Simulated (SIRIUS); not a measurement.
# InAg (Pm-3m) in SIRIUS: reference runs

Aim: a first look at InAg with PBEsol, on the cell as given.

Program: SIRIUS 7.12.0. These are calculated values, not measurements. Logs are shortened: lines on timing, memory, paths and dates and some standing lists are left out, and cuts for length are marked. The log counts tension as positive stress, the text compression.

**1. The crystal as given**

It takes space group Pm-3m (No. 221, cubic). The conventional cell has a = 3.465 Å, b = 3.465 Å, c = 3.465 Å, α = 90.00°, β = 90.00°, γ = 90.00°. In (site symmetry m-3m) is surrounded by 8 Ag at 3.00 Å. Around Ag (site symmetry m-3m) lie 8 In at 3.00 Å.

The cell comes from a database or a generator and needn't be the stable form of this composition.

**2. Single point, PBEsol**

sirius.json

```json
{
  "control": {
    "processing_unit": "cpu",
    "verbosity": 2,
    "num_bands_to_print": 25,
    "print_forces": true,
    "print_stress": true
  },
  "parameters": {
    "electronic_structure_method": "pseudopotential",
    "xc_functionals": ["XC_GGA_X_PBE_SOL", "XC_GGA_C_PBE_SOL"],
    "gk_cutoff": 9.1,
    "pw_cutoff": 18.2,
    "ngridk": [8, 8, 8],
    "shiftk": [0, 0, 0],
    "smearing": "fermi_dirac",
    "smearing_width": 0.0018374661,
    "num_bands": 25,
    "num_mag_dims": 0,
    "num_dft_iter": 100,
    "energy_tol": 1e-08,
    "density_tol": 1e-06
  },
  "iterative_solver": {
    "type": "davidson",
    "min_tolerance": 1e-10
  },
  "mixer": {
    "type": "anderson",
    "beta": 0.7,
    "max_history": 8
  },
  "settings": {
    "tol_ne": 1e-10,
    "pseudo_grid_cutoff": 6.5
  },
  "unit_cell": {
    "lattice_vectors": [
      [1.0, 0.0, 0.0],
      [0.0, 1.0, 0.0],
      [0.0, 0.0, 1.0]
    ],
    "lattice_vectors_scale": 6.5475016471,
    "atom_coordinate_units": "lattice",
    "atom_types": ["In", "Ag"],
    "atom_files": {
      "In": "In.json",
      "Ag": "Ag.json"
    },
    "atoms": {
      "In": [
        [0.5, 0.5, 0.5]
      ],
      "Ag": [
        [0.0, 0.0, 0.0]
      ]
    }
  }
}
```

Potentials or basis: PseudoDojo 0.4.1 PBEsol standard (scalar relativistic).

Started as:

```
$ upf_to_json In.upf
$ upf_to_json Ag.upf
$ OMP_NUM_THREADS=1 sirius.scf --input=sirius.json --output=out.json --task=0
```

The log of the run:

```text
[info] SIRIUS version : 7.12.0
[info] number of MPI ranks           : 1
[info] MPI grid                      : 1 1
[info] maximum number of OMP threads : 1
[fft] FFT context for density and potential
[fft] =====================================
[fft]   comm size                             : 1
[fft]   plane wave cutoff                     : 18.2
[fft]   grid size                             : 40 40 40   total : 64000
[fft]   grid limits                           : -19 20   -19 20   -19 20
[fft]   number of G-vectors within the cutoff : 14213
[fft]   local number of G-vectors             : 14213
[fft]   number of G-shells                    : 776
[fft] FFT context for coarse grid
[fft] =====================================
[fft]   comm size                             : 1
[fft]   plane wave cutoff                     : 18.2
[fft]   grid size                             : 40 40 40   total : 64000
[fft]   grid limits                           : -19 20   -19 20   -19 20
[fft]   number of G-vectors within the cutoff : 14213
[fft]   local number of G-vectors             : 14213
[fft]   number of G-shells                    : 776
[unit cell] lattice vectors
[unit cell]   a1 :       6.5475016471      0.0000000000      0.0000000000
[unit cell]   a2 :       0.0000000000      6.5475016471      0.0000000000
[unit cell]   a3 :       0.0000000000      0.0000000000      6.5475016471
[unit cell] reciprocal lattice vectors
[unit cell]   b1 :       0.9596309624      0.0000000000      0.0000000000
[unit cell]   b2 :       0.0000000000      0.9596309624      0.0000000000
[unit cell]   b3 :       0.0000000000      0.0000000000      0.9596309624
[unit cell] unit cell volume :       280.68994088 [a.u.^3]
[unit cell] 1/sqrt(omega)    :         0.05968794
[unit cell] MT volume        :         0.00000000 ( 0.00%)
[unit cell] IT volume        :       280.68994088 (100.00%)
[unit cell] number of atom types : 2
[unit cell] type id : 0 symbol : In mt_radius :  19.390000 num_atoms : 1
[unit cell] type id : 1 symbol : Ag mt_radius :  15.370000 num_atoms : 1
[unit cell] total number of atoms : 2
[unit cell] number of symmetry classes : 2
[unit cell] number of PAW atoms : 0
[unit cell] atom id  type id  class id             position                      vector_field
[unit cell] ------------------------------------------------------------------------------------------
[unit cell]      0        0        0      0.50000   0.50000   0.50000      0.00000   0.00000   0.00000
[unit cell]      1        1        1      0.00000   0.00000   0.00000      0.00000   0.00000   0.00000
[unit cell] atom id         position (Cartesian, a.u.)
[unit cell] ---------------------------------------------
[unit cell]      0       3.273751    3.273751    3.273751
[unit cell]      1       0.000000    0.000000    0.000000
[unit cell] class id : 0 atom id : 0
[unit cell] class id : 1 atom id : 1
[unit cell] minimum bond length:     5.670303
[unit cell] total number of pseudo wave-functions: 19
[sym] space group number   : 221
[sym] international symbol : Pm-3m
[... 355 lines left out ...]
[find] Total energy                   :    -221.19253769 (Ha),    -442.38507538 (Ry)
[find] Free energy (E-TS)             :    -221.19269789 (Ha),    -442.38539578 (Ry)
[find] band gap (eV)                  :       0.00000000
[find] Efermi                         :       0.51443522
[find] iteration : 16, RMS (target) : 4.9323e-07 (1.0000e-06) , energy difference (target) : -2.9519e-10 (1.0000e-08)
[find] bands are converged : false
[find] iterative solver converged : false
[find] converged after 17 SCF iterations!
[find] Charges and magnetic moments
[find] --------------------------------------------------------------------------------
[find] total charge          : 32.000000
[find] Energy
[find] --------------------------------------------------------------------------------
[find] valence_eval_sum               :     -10.46325965
[find] <rho|V^{XC}>                   :     -30.86755950
[find] <rho|E^{XC}>                   :     -42.83147184
[find] <mag|B^{XC}>                   :       0.00000000
[find] <rho|V^{H}>                    :     107.35531230
[find] one-electron contribution      :     -86.95101245 (Ha),    -173.90202490 (Ry)
[find] hartree contribution           :      53.67765615
[find] xc contribution                :     -42.83147184
[find] ewald contribution             :    -145.08770946
[find] PAW contribution               :       0.00000000
[find] smearing (-TS)                 :      -0.00016020
[find] SCF correction                 :      -0.00000009
[find] Total energy                   :    -221.19253769 (Ha),    -442.38507538 (Ry)
[find] Free energy (E-TS)             :    -221.19269789 (Ha),    -442.38539578 (Ry)
[find] band gap (eV)                  :       0.00000000
[find] Efermi                         :       0.51443522
[ground_state] === stress tensor components [kbar] ===
[ground_state] === stress_kin ===
[ground_state] -66143.872831    0.000000   -0.000000
[ground_state]     0.000000-66143.872831    0.000000
[ground_state]    -0.000000    0.000000-66143.872831
[ground_state] === stress_har ===
[ground_state] -18754.394445    0.000000   -0.000000
[ground_state]     0.000000-18754.394445   -0.000000
[ground_state]    -0.000000   -0.000000-18754.394445
[ground_state] === stress_ewald ===
[ground_state] 50692.081723    0.000000    0.000000
[ground_state]     0.00000050692.081723   -0.000000
[ground_state]     0.000000   -0.00000050692.081723
[ground_state] === stress_vloc ===
[ground_state] 11406.607224    0.000000    0.000000
[ground_state]     0.00000011406.607224   -0.000000
[ground_state]     0.000000   -0.00000011406.607224
[ground_state] === stress_xc ===
[ground_state] -12352.304330    0.000000   -0.000000
[ground_state]     0.000000-12352.304330    0.000000
[ground_state]    -0.000000    0.000000-12352.304330
[ground_state] === stress_core ===
[ground_state] 22583.835066    0.000000    0.000000
[ground_state]     0.00000022583.835066    0.000000
[ground_state]     0.000000    0.00000022583.835066
[ground_state] === stress_nonloc ===
[ground_state] 12593.476914    0.000000    0.000000
[ground_state]     0.00000012593.476914    0.000000
[ground_state]     0.000000    0.00000012593.476914
[ground_state] === stress_us_nl ===
[ground_state] 12593.476914    0.000000    0.000000
[ground_state]     0.00000012593.476914    0.000000
[ground_state]     0.000000    0.00000012593.476914
[ground_state] === stress_total ===
[ground_state]    25.429321    0.000000   -0.000000
[ground_state]     0.000000   25.429321    0.000000
[ground_state]    -0.000000    0.000000   25.429321
[ground_state] ==== total Forces in Ha/bohr =====
[ground_state] atom:    0, force:       0.0000000      0.0000000      0.0000000
[ground_state] atom:    1, force:       0.0000000      0.0000000      0.0000000
[ground_state] ==== ultrasoft contribution from Qij =====
[ground_state] atom:    0, force:       0.0000000      0.0000000      0.0000000
[ground_state] atom:    1, force:       0.0000000      0.0000000      0.0000000
[ground_state] ==== non-local contribution from Beta-projector =====
[ground_state] atom:    0, force:       0.0000000      0.0000000      0.0000000
[ground_state] atom:    1, force:       0.0000000      0.0000000      0.0000000
[ground_state] ==== contribution from local potential =====
[ground_state] atom:    0, force:       0.0000000      0.0000000      0.0000000
[ground_state] atom:    1, force:       0.0000000      0.0000000      0.0000000
[ground_state] ==== contribution from core density =====
[ground_state] atom:    0, force:       0.0000000      0.0000000      0.0000000
[ground_state] atom:    1, force:       0.0000000      0.0000000      0.0000000
[ground_state] ==== Ewald forces from ions =====
[ground_state] atom:    0, force:       0.0000000      0.0000000      0.0000000
[ground_state] atom:    1, force:       0.0000000      0.0000000      0.0000000
[~DFT_ground_state] local op. applied: 30074
[~DFT_ground_state] evp. work count: 4686.88
[~DFT_ground_state] number of iterative solver steps: 1347
```

Wall time 59 s (1 thread of AMD EPYC 7R43 (Zen 3), shared host); peak memory 0.36 GiB.

What came out:

| Quantity | Value |
| --- | --- |
| Free energy | -6018.9599 eV |
| Pressure | -2.5 GPa |
| Band gap on the k mesh | none (metal or under the smearing width) |
